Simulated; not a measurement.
# MoS2: Re on a Mo site

Aim: put Re on a Mo site into a supercell of MoS2 (P6_3/mmc host), relax it, and see where its spin, its levels and any extra charge sit.

Computed with an electronic-structure code (DFT PBE, scalar-relativistic, plane waves, PAW, unless a step's input says otherwise).

## 1. The structure to begin with

Symmetry: P6_3/mmc, No. 194, hexagonal system. Conventional cell: a = 3.169 Å, b = 3.169 Å, c = 12.324 Å, α = 90.00°, β = 90.00°, γ = 120.00°. Around Mo (site symmetry -6m2) lie 6 S at 2.41 Å. S (site symmetry 3m) is surrounded by 3 Mo at 2.41 Å.

Coordinates:

```
CELL_PARAMETERS angstrom
9.50700 0.00000 0.00000
-4.75350 8.23330 0.00000
0.00000 0.00000 12.32400
ATOMIC_POSITIONS crystal
Mo 0.11111 0.22222 0.25000
Mo 0.11111 0.55556 0.25000
Mo 0.11111 0.88889 0.25000
Mo 0.44444 0.22222 0.25000
Mo 0.44444 0.55556 0.25000
Mo 0.44444 0.88889 0.25000
Mo 0.77778 0.22222 0.25000
Mo 0.77778 0.55556 0.25000
Mo 0.77778 0.88889 0.25000
Mo 0.22222 0.11111 0.75000
Mo 0.22222 0.44444 0.75000
Mo 0.22222 0.77778 0.75000
Mo 0.55556 0.11111 0.75000
Mo 0.55556 0.44444 0.75000
Mo 0.55556 0.77778 0.75000
Mo 0.88889 0.11111 0.75000
Mo 0.88889 0.44444 0.75000
Mo 0.88889 0.77778 0.75000
S 0.11111 0.22222 0.62300
S 0.11111 0.55556 0.62300
S 0.11111 0.88889 0.62300
S 0.44444 0.22222 0.62300
S 0.44444 0.55556 0.62300
S 0.44444 0.88889 0.62300
S 0.77778 0.22222 0.62300
S 0.77778 0.55556 0.62300
S 0.77778 0.88889 0.62300
S 0.22222 0.11111 0.12300
S 0.22222 0.44444 0.12300
S 0.22222 0.77778 0.12300
S 0.55556 0.11111 0.12300
S 0.55556 0.44444 0.12300
S 0.55556 0.77778 0.12300
S 0.88889 0.11111 0.12300
S 0.88889 0.44444 0.12300
S 0.88889 0.77778 0.12300
S 0.11111 0.22222 0.87700
S 0.11111 0.55556 0.87700
S 0.11111 0.88889 0.87700
S 0.44444 0.22222 0.87700
S 0.44444 0.55556 0.87700
S 0.44444 0.88889 0.87700
S 0.77778 0.22222 0.87700
S 0.77778 0.55556 0.87700
S 0.77778 0.88889 0.87700
S 0.22222 0.11111 0.37700
S 0.22222 0.44444 0.37700
S 0.22222 0.77778 0.37700
S 0.55556 0.11111 0.37700
S 0.55556 0.44444 0.37700
S 0.55556 0.77778 0.37700
S 0.88889 0.11111 0.37700
S 0.88889 0.44444 0.37700
S 0.88889 0.77778 0.37700
```

The runs take a perfect supercell of 54 atoms; the defect goes to fractional position (0.111, 0.222, 0.250).

## 2. The perfect supercell

Contents of input.yaml:

```yaml
crystal:
  lattice:
    - [9.507, 0.0, 0.0]
    - [-4.7535, 8.233304, 0.0]
    - [0.0, 0.0, 12.324]
  atoms:
    - { symbol: Mo, position: [0.111111, 0.222222, 0.25] }
    - { symbol: Mo, position: [0.111111, 0.555556, 0.25] }
    - { symbol: Mo, position: [0.111111, 0.888889, 0.25] }
    - { symbol: Mo, position: [0.444444, 0.222222, 0.25] }
    - { symbol: Mo, position: [0.444444, 0.555556, 0.25] }
    - { symbol: Mo, position: [0.444444, 0.888889, 0.25] }
    - { symbol: Mo, position: [0.777778, 0.222222, 0.25] }
    - { symbol: Mo, position: [0.777778, 0.555556, 0.25] }
    - { symbol: Mo, position: [0.777778, 0.888889, 0.25] }
    - { symbol: Mo, position: [0.222222, 0.111111, 0.75] }
    - { symbol: Mo, position: [0.222222, 0.444444, 0.75] }
    - { symbol: Mo, position: [0.222222, 0.777778, 0.75] }
    - { symbol: Mo, position: [0.555556, 0.111111, 0.75] }
    - { symbol: Mo, position: [0.555556, 0.444444, 0.75] }
    - { symbol: Mo, position: [0.555556, 0.777778, 0.75] }
    - { symbol: Mo, position: [0.888889, 0.111111, 0.75] }
    - { symbol: Mo, position: [0.888889, 0.444444, 0.75] }
    - { symbol: Mo, position: [0.888889, 0.777778, 0.75] }
    - { symbol: S, position: [0.111111, 0.222222, 0.623] }
    - { symbol: S, position: [0.111111, 0.555556, 0.623] }
    - { symbol: S, position: [0.111111, 0.888889, 0.623] }
    - { symbol: S, position: [0.444444, 0.222222, 0.623] }
    - { symbol: S, position: [0.444444, 0.555556, 0.623] }
    - { symbol: S, position: [0.444444, 0.888889, 0.623] }
    - { symbol: S, position: [0.777778, 0.222222, 0.623] }
    - { symbol: S, position: [0.777778, 0.555556, 0.623] }
    - { symbol: S, position: [0.777778, 0.888889, 0.623] }
    - { symbol: S, position: [0.222222, 0.111111, 0.123] }
    - { symbol: S, position: [0.222222, 0.444444, 0.123] }
    - { symbol: S, position: [0.222222, 0.777778, 0.123] }
    - { symbol: S, position: [0.555556, 0.111111, 0.123] }
    - { symbol: S, position: [0.555556, 0.444444, 0.123] }
    - { symbol: S, position: [0.555556, 0.777778, 0.123] }
    - { symbol: S, position: [0.888889, 0.111111, 0.123] }
    - { symbol: S, position: [0.888889, 0.444444, 0.123] }
    - { symbol: S, position: [0.888889, 0.777778, 0.123] }
    - { symbol: S, position: [0.111111, 0.222222, 0.877] }
    - { symbol: S, position: [0.111111, 0.555556, 0.877] }
    - { symbol: S, position: [0.111111, 0.888889, 0.877] }
    - { symbol: S, position: [0.444444, 0.222222, 0.877] }
    - { symbol: S, position: [0.444444, 0.555556, 0.877] }
    - { symbol: S, position: [0.444444, 0.888889, 0.877] }
    - { symbol: S, position: [0.777778, 0.222222, 0.877] }
    - { symbol: S, position: [0.777778, 0.555556, 0.877] }
    - { symbol: S, position: [0.777778, 0.888889, 0.877] }
    - { symbol: S, position: [0.222222, 0.111111, 0.377] }
    - { symbol: S, position: [0.222222, 0.444444, 0.377] }
    - { symbol: S, position: [0.222222, 0.777778, 0.377] }
    - { symbol: S, position: [0.555556, 0.111111, 0.377] }
    - { symbol: S, position: [0.555556, 0.444444, 0.377] }
    - { symbol: S, position: [0.555556, 0.777778, 0.377] }
    - { symbol: S, position: [0.888889, 0.111111, 0.377] }
    - { symbol: S, position: [0.888889, 0.444444, 0.377] }
    - { symbol: S, position: [0.888889, 0.777778, 0.377] }
basis:
  ecutwfc: 420
  fft_grid_basis: typed
kpoints:
  mp_grid: { grid: [3, 3, 1] }
hamiltonian:
  xc: pbe
  pseudopotentials: { kind: paw }
scf:
  occupations: { method: gaussian, width: 0.05 }
output:
  forces: true
  stress: false
  eigenvalues: true
  bader: false
  write_density: true
  volumetric_format: npy
```

Started as:

```bash
dft run input.yaml --threads 8 --pin off --max-ram 16384MiB --backend cpu --events-out ev --progress --plain --runs-dir out
```

The log of the run (excerpt; [...] marks lines left out):

```text
Warning: the atoms were moved onto the symmetric positions of the space group found under crystal.symmetry.tolerance 1.0e-5 (fractional; no operation is sought that the atoms, as they stand in a round, miss by more than twice it, and no atom is moved by as much as it), and the run uses [...]
Warning: RAYON_NUM_THREADS=8 ignored (pool sized by the plan → 8); use --threads N
[...]
Pseudopotentials: kind: paw
Pseudopotential: Mo, paw, valence charge 14, recommended cutoff 420 eV (normal), Mo.paw
Pseudopotential: S, paw, valence charge 6, recommended cutoff 420 eV (normal), S.paw
Functional definition: PBE
[...]
Crystal: 54 atoms, lattice volume = 964.649 Å³
Basis set: ecut = 420 eV, 18809 PW (Γ), exchange–correlation on 128×128×180 points (8 copies of the dense FFT grid, shifted against one another)
[...]
k-points: 3 of 9
[...]
SCF iter   1: F=—  HF=-121729.477566 eV  |F-HF|=—  |Δ(HF+E_count)|=         —  Δρ=5.46e-3  dr2=7.09e-2  ethr=1.77e-3  ⟨swp⟩=6.0  Hψ=3343  notcnv=0
[...]
SCF iter   8: F=-121729.605766 eV  HF=-121729.605766 eV  |F-HF|=1.40e-8  |Δ(HF+E_count)|=   8.45e-8  Δρ=7.89e-7  dr2=2.02e-8  ethr=2.14e-11  ⟨swp⟩=8.0  Hψ=3144  notcnv=0
[...]
SCF converged after 8 iterations
Free energy (F): -121729.605766 eV
[...]
E sigma→0 (E₀):  -121729.605766 eV
Fermi energy:    11.375984 eV
[...]
--- Forces (eV/Å), atoms counted from 1 ---
  atom   1  Mo     0.00000000    -0.00000000    -0.00000000
  atom   2  Mo    -0.00000000    -0.00000000    -0.00000000
  atom   3  Mo     0.00000000    -0.00000000    -0.00000000
  atom   4  Mo    -0.00000000    -0.00000000     0.00000000
  atom   5  Mo     0.00000000    -0.00000000     0.00000000
  atom   6  Mo    -0.00000000    -0.00000000     0.00000000
  atom   7  Mo     0.00000000     0.00000000    -0.00000000
  atom   8  Mo     0.00000000    -0.00000000    -0.00000000
[...]
--- Band table (eV) ---
[...]
```

Wall time 10 s (8 threads of Intel Xeon Platinum 8175M at 2.50GHz (Skylake/Cascade Lake), shared host); peak memory 3.9 GiB.

## 3. Relaxing the defect cell

Atoms within 3.2 Å of the site are nudged at random by about 0.03 Å, and the nearest get small starting moments, so that symmetry and spin can break.

Edit input.yaml of step 2 so:

```diff
@@ -6,11 +6,11 @@
   atoms:
-    - { symbol: Mo, position: [0.111111, 0.222222, 0.25] }
-    - { symbol: Mo, position: [0.111111, 0.555556, 0.25] }
-    - { symbol: Mo, position: [0.111111, 0.888889, 0.25] }
-    - { symbol: Mo, position: [0.444444, 0.222222, 0.25] }
-    - { symbol: Mo, position: [0.444444, 0.555556, 0.25] }
+    - { symbol: Re, position: [0.1150279513, 0.221438515, 0.2463241105], spin: 0.5 }
+    - { symbol: Mo, position: [0.1168467726, 0.5533371416, 0.2512660182] }
+    - { symbol: Mo, position: [0.1113088719, 0.8853638256, 0.2497911855] }
+    - { symbol: Mo, position: [0.4415162749, 0.2239752372, 0.2516964206] }
+    - { symbol: Mo, position: [0.4419036889, 0.5543814535, 0.2514744538] }
     - { symbol: Mo, position: [0.444444, 0.888889, 0.25] }
-    - { symbol: Mo, position: [0.777778, 0.222222, 0.25] }
+    - { symbol: Mo, position: [0.7788967397, 0.2190412236, 0.2505445724] }
     - { symbol: Mo, position: [0.777778, 0.555556, 0.25] }
-    - { symbol: Mo, position: [0.777778, 0.888889, 0.25] }
+    - { symbol: Mo, position: [0.7708927952, 0.8854997798, 0.2529451498] }
     - { symbol: Mo, position: [0.222222, 0.111111, 0.75] }
@@ -33,4 +33,4 @@
     - { symbol: S, position: [0.777778, 0.888889, 0.623] }
-    - { symbol: S, position: [0.222222, 0.111111, 0.123] }
-    - { symbol: S, position: [0.222222, 0.444444, 0.123] }
+    - { symbol: S, position: [0.2208430726, 0.109563865, 0.1219509633], spin: 0.5 }
+    - { symbol: S, position: [0.2224739142, 0.4476420581, 0.126263471], spin: 0.5 }
     - { symbol: S, position: [0.222222, 0.777778, 0.123] }
@@ -39,3 +39,3 @@
     - { symbol: S, position: [0.555556, 0.777778, 0.123] }
-    - { symbol: S, position: [0.888889, 0.111111, 0.123] }
+    - { symbol: S, position: [0.8939475031, 0.1164864767, 0.1258628769], spin: 0.5 }
     - { symbol: S, position: [0.888889, 0.444444, 0.123] }
@@ -51,4 +51,4 @@
     - { symbol: S, position: [0.777778, 0.888889, 0.877] }
-    - { symbol: S, position: [0.222222, 0.111111, 0.377] }
-    - { symbol: S, position: [0.222222, 0.444444, 0.377] }
+    - { symbol: S, position: [0.2163109531, 0.1094528733, 0.3784792666], spin: 0.5 }
+    - { symbol: S, position: [0.2275226218, 0.4448713731, 0.3765925766], spin: 0.5 }
     - { symbol: S, position: [0.222222, 0.777778, 0.377] }
@@ -57,5 +57,7 @@
     - { symbol: S, position: [0.555556, 0.777778, 0.377] }
-    - { symbol: S, position: [0.888889, 0.111111, 0.377] }
+    - { symbol: S, position: [0.8913380552, 0.1168164002, 0.3768549584], spin: 0.5 }
     - { symbol: S, position: [0.888889, 0.444444, 0.377] }
     - { symbol: S, position: [0.888889, 0.777778, 0.377] }
+magnetization:
+  spin_polarized: true
 basis:
@@ -73,5 +75,10 @@
   stress: false
-  eigenvalues: true
+  eigenvalues: false
   bader: false
-  write_density: true
+  write_density: false
   volumetric_format: npy
+  populations: true
+relax:
+  adjacent_minimum: "off"
+  max_steps: 30
+  f_tol: 0.05
```

Started as:

```bash
dft run input.yaml --threads 8 --pin off --max-ram 16384MiB --backend cpu --events-out ev --progress --plain --runs-dir out
```

The log of the run:

```text
settings of this run that can trade accuracy for cost: output.eigenvalues: false. Do not mix this run's numbers with those of runs without the same settings; the input reference describes each key
Warning: RAYON_NUM_THREADS=8 ignored (pool sized by the plan → 8); use --threads N
Engine: dft, x86_64-unknown-linux-gnu
[... 1 set-up line as earlier in the session ...]
Pseudopotential: Re, paw, valence charge 15, recommended cutoff 420 eV (normal), Re.paw
[... 3 set-up lines as earlier in the session ...]
  parameter kappa = 0.804
  parameter beta = 0.06672455060314922
  exchange = pbe_x(kappa = kappa, mu = beta*pi^2/3)
  correlation = pbe_c(beta = beta)
Crystal: 54 atoms, lattice volume = 964.649 Å³
Basis set: ecut = 420 eV, 18809 PW (Γ), exchange–correlation on 128×128×180 points (8 copies of the dense FFT grid, shifted against one another)
Bands: 291, of which v1, the nominal top of the filled ones, is band 235 counted from 1 (234 counted from 0)
Symmetry: 1 space group operations
Space group: P1 (ITA 1), of the structure as read, at distance tolerance 9.9e-5 Å
Magnetic group: BNS 1.1 (UNI 1), of the structure as read, at distance tolerance 9.9e-5 Å
k-points: 5 of 9 (time reversal used)
Non-local potential: Re, projectors of the file, l = 0: 3, l = 1: 2, l = 2: 2, l = 3: 1
Non-local potential: Mo, projectors of the file, l = 0: 3, l = 1: 2, l = 2: 2, l = 3: 1
Non-local potential: S, projectors of the file, l = 0: 2, l = 1: 2, l = 2: 2
PAW form: soft (Blöchl's): semilocal exchange-correlation on the pseudo side does not see the compensation charge
PAW one-centre angular grid: Re, 590 points (default); XC on 64 Gauss nodes
PAW one-centre angular grid: Mo, 590 points (default); XC on 64 Gauss nodes
PAW one-centre angular grid: S, 110 points (default); XC on 64 Gauss nodes
Starting moments: Σ|m| = 3.5 μB on 7 of 54 sites
Initial wavefunctions: pseudopotential atomic-orbital guess
Functional: x = pbe(κ = 0.804, μ = 0.2195149727645171), c = pbe(β = 0.06672455060314922)
SCF iter   1: F=—  HF=-127660.709118 eV  |F-HF|=—  |Δ(HF+E_count)|=         —  Δρ=4.52e-2 (↑4.43e-2 ↓4.52e-2)  dr2=1.31e2  dr2_m=1.82e-1  M=0.834 μB ∫|m|=1.204 μB  β_m=0.30  ethr=3.10e-3  ⟨swp⟩=6.0  Hψ=11311  notcnv=0
Mixer restart at iter 1: flushing history
preconditioner: auto → Kerker (q_TF=auto, 2.419 Å⁻¹)  [metal: Δε(μ)=0.049 eV  Ē_g=8.604 eV  σ=0.050 eV  W_gap=0.49  n_scr=224 (ndim 8)  ℏωp=21.6 eV  f_vac=0.001  D(μ)=10.35/eV (n_scr^D=40)]
spin=Collinear: Kerker preconditioning applied to the charge; magnetization (m = ρ↑ − ρ↓) channel mixes plain (no charge-response kernel on spin).
SCF iter   2: F=—  HF=-127644.940913 eV  |F-HF|=—  |Δ(HF+E_count)|=    1.58e1  Δρ=2.53e-2 (↑2.43e-2 ↓2.53e-2)  dr2=3.74e1  dr2_m=1.04e-1  M=0.778 μB ∫|m|=1.081 μB  β_m=0.45  ethr=3.10e-3  ⟨swp⟩=3.0  Hψ=5186  notcnv=0  defer=486
SCF iter   3: F=—  HF=-127640.381301 eV  |F-HF|=—  |Δ(HF+E_count)|=    4.56e0  Δρ=8.85e-3 (↑8.26e-3 ↓8.85e-3)  dr2=7.62e0  dr2_m=2.35e-2  M=0.569 μB ∫|m|=0.777 μB  β_m=0.73  ethr=3.10e-3  ⟨swp⟩=3.9  Hψ=6032  notcnv=0  defer=483
SCF iter   4: F=—  HF=-127639.942440 eV  |F-HF|=—  |Δ(HF+E_count)|=   4.39e-1  Δρ=5.99e-3 (↑5.76e-3 ↓5.99e-3)  dr2=2.54e0  dr2_m=2.45e-3  M=0.451 μB ∫|m|=0.506 μB  β_m=0.70  ethr=1.62e-3  ⟨swp⟩=3.3  Hψ=4021  notcnv=0  defer=473
SCF iter   5: F=—  HF=-127639.628691 eV  |F-HF|=—  |Δ(HF+E_count)|=   3.14e-1  Δρ=2.87e-3 (↑2.87e-3 ↓2.55e-3)  dr2=8.54e-1  dr2_m=1.73e-3  M=0.302 μB ∫|m|=0.363 μB  β_m=0.72  ethr=5.41e-4  ⟨swp⟩=3.9  Hψ=4117  notcnv=0  defer=465
SCF iter   6: F=—  HF=-127639.626413 eV  |F-HF|=—  |Δ(HF+E_count)|=   2.28e-3  Δρ=2.55e-3 (↑2.49e-3 ↓2.55e-3)  dr2=7.32e-1  dr2_m=5.70e-4  M=0.224 μB ∫|m|=0.272 μB  β_m=0.71  ethr=1.82e-4  ⟨swp⟩=3.4  Hψ=4636  notcnv=0  defer=467
[... 129 lines left out ...]
    - { symbol: S, position: [0.7780946773709514, 0.8889264017726939, 0.6235313832540762] }
    - { symbol: S, position: [0.22124799991806585, 0.11220196254282278, 0.12431726556471283] }
    - { symbol: S, position: [0.22148253650720184, 0.4431341602239966, 0.1241867883041812] }
    - { symbol: S, position: [0.2221325464411289, 0.7778526646240946, 0.12326155952094466] }
    - { symbol: S, position: [0.5555913271564052, 0.1112366788483015, 0.12321170680056356] }
    - { symbol: S, position: [0.5559987057214393, 0.44468206117442843, 0.12293070838468124] }
    - { symbol: S, position: [0.5556149516450457, 0.7779012145142019, 0.12327828325258436] }
    - { symbol: S, position: [0.8906472146878116, 0.11199664490128479, 0.12428398744008894] }
    - { symbol: S, position: [0.8885327544508863, 0.4446417808093721, 0.1229535103149712] }
    - { symbol: S, position: [0.8887223333148927, 0.7772657141042227, 0.12294639281804244] }
    - { symbol: S, position: [0.11136853359024279, 0.2221150231880291, 0.8770856964391992] }
    - { symbol: S, position: [0.11132169972649666, 0.5554636331072449, 0.8770784491736849] }
    - { symbol: S, position: [0.111212246861214, 0.888763755550482, 0.8770847688737754] }
    - { symbol: S, position: [0.4446238065591489, 0.22206589622012352, 0.8770879909682375] }
    - { symbol: S, position: [0.444431275303241, 0.5552759385173124, 0.8770574049963153] }
    - { symbol: S, position: [0.44463225803492157, 0.8886642191331626, 0.8770567088952431] }
    - { symbol: S, position: [0.777856996345426, 0.2219973332868823, 0.8770671279747488] }
    - { symbol: S, position: [0.7780282967509455, 0.5553863710028076, 0.8770564723258499] }
    - { symbol: S, position: [0.7781177082280735, 0.8889698227319633, 0.8770633181469988] }
    - { symbol: S, position: [0.2213250408132571, 0.11223216372633421, 0.3758369008406995] }
    - { symbol: S, position: [0.2214263591335731, 0.4431136914041825, 0.37599296789208103] }
    - { symbol: S, position: [0.22212726627376458, 0.7778191834529627, 0.37689261162203286] }
    - { symbol: S, position: [0.5555774263418118, 0.11125745595902638, 0.3769173473979791] }
    - { symbol: S, position: [0.5559642806415346, 0.44466332066915765, 0.3771963498952853] }
    - { symbol: S, position: [0.5555867862450568, 0.7779078023266675, 0.376854651086626] }
    - { symbol: S, position: [0.8906178801479022, 0.1120083310805575, 0.3758556268326035] }
    - { symbol: S, position: [0.888560924093314, 0.4446997479412493, 0.37720587862918503] }
    - { symbol: S, position: [0.8886637056830071, 0.7772988319262923, 0.3771816106370082] }
--- Löwdin populations: 54 sites ---
  site symbol       q [e]    m [muB]
     0     Re     14.4571     0.0000
     1     Mo     13.6849     0.0000
     2     Mo     13.6847     0.0000
     3     Mo     13.6847     0.0000
     4     Mo     13.6847     0.0000
     5     Mo     13.6862    -0.0000
     6     Mo     13.6848     0.0000
     7     Mo     13.6795    -0.0000
     8     Mo     13.6846     0.0000
     9     Mo     13.6803     0.0000
    10     Mo     13.6802     0.0000
    11     Mo     13.6796     0.0000
    12     Mo     13.6796     0.0000
    13     Mo     13.6796     0.0000
    14     Mo     13.6794     0.0000
    15     Mo     13.6803     0.0000
    16     Mo     13.6797     0.0000
    17     Mo     13.6797     0.0000
    18      S      6.0695     0.0000
    19      S      6.0701     0.0000
    20      S      6.0702     0.0000
    21      S      6.0699     0.0000
    22      S      6.0704     0.0000
    23      S      6.0682     0.0000
    24      S      6.0703     0.0000
    25      S      6.0674     0.0000
    26      S      6.0701     0.0000
    27      S      6.0560     0.0000
    28      S      6.0552     0.0000
    29      S      6.0593    -0.0000
    30      S      6.0592    -0.0000
    31      S      6.0583     0.0000
    32      S      6.0593    -0.0000
    33      S      6.0559     0.0000
    34      S      6.0579     0.0000
    35      S      6.0577    -0.0000
    36      S      6.0695     0.0000
    37      S      6.0701     0.0000
    38      S      6.0702     0.0000
    39      S      6.0700     0.0000
    40      S      6.0704     0.0000
    41      S      6.0683     0.0000
    42      S      6.0702     0.0000
    43      S      6.0674     0.0000
    44      S      6.0700     0.0000
    45      S      6.0561     0.0000
    46      S      6.0553     0.0000
    47      S      6.0593    -0.0000
    48      S      6.0591    -0.0000
    49      S      6.0581     0.0000
    50      S      6.0592    -0.0000
    51      S      6.0560     0.0000
    52      S      6.0580     0.0000
    53      S      6.0576    -0.0000
  spilling = 0.007805 (of n_electrons = 469.000000)
settings of this run that can trade accuracy for cost: output.eigenvalues: false. Do not mix this run's numbers with those of runs without the same settings; the input reference describes each key
```

Run time: 5.4 min. Hardware: 8 threads of Intel Xeon Platinum 8175M at 2.50GHz (Skylake/Cascade Lake), shared host; peak memory 9.1 GiB.

```tsv
step	energy from step 1 (eV)	largest force component (eV/Å)
1	0.000	1.680
2	-0.237	0.429
3	-0.315	0.026
4	-0.315	0.026
```

(Continued in part 2 of 3.)
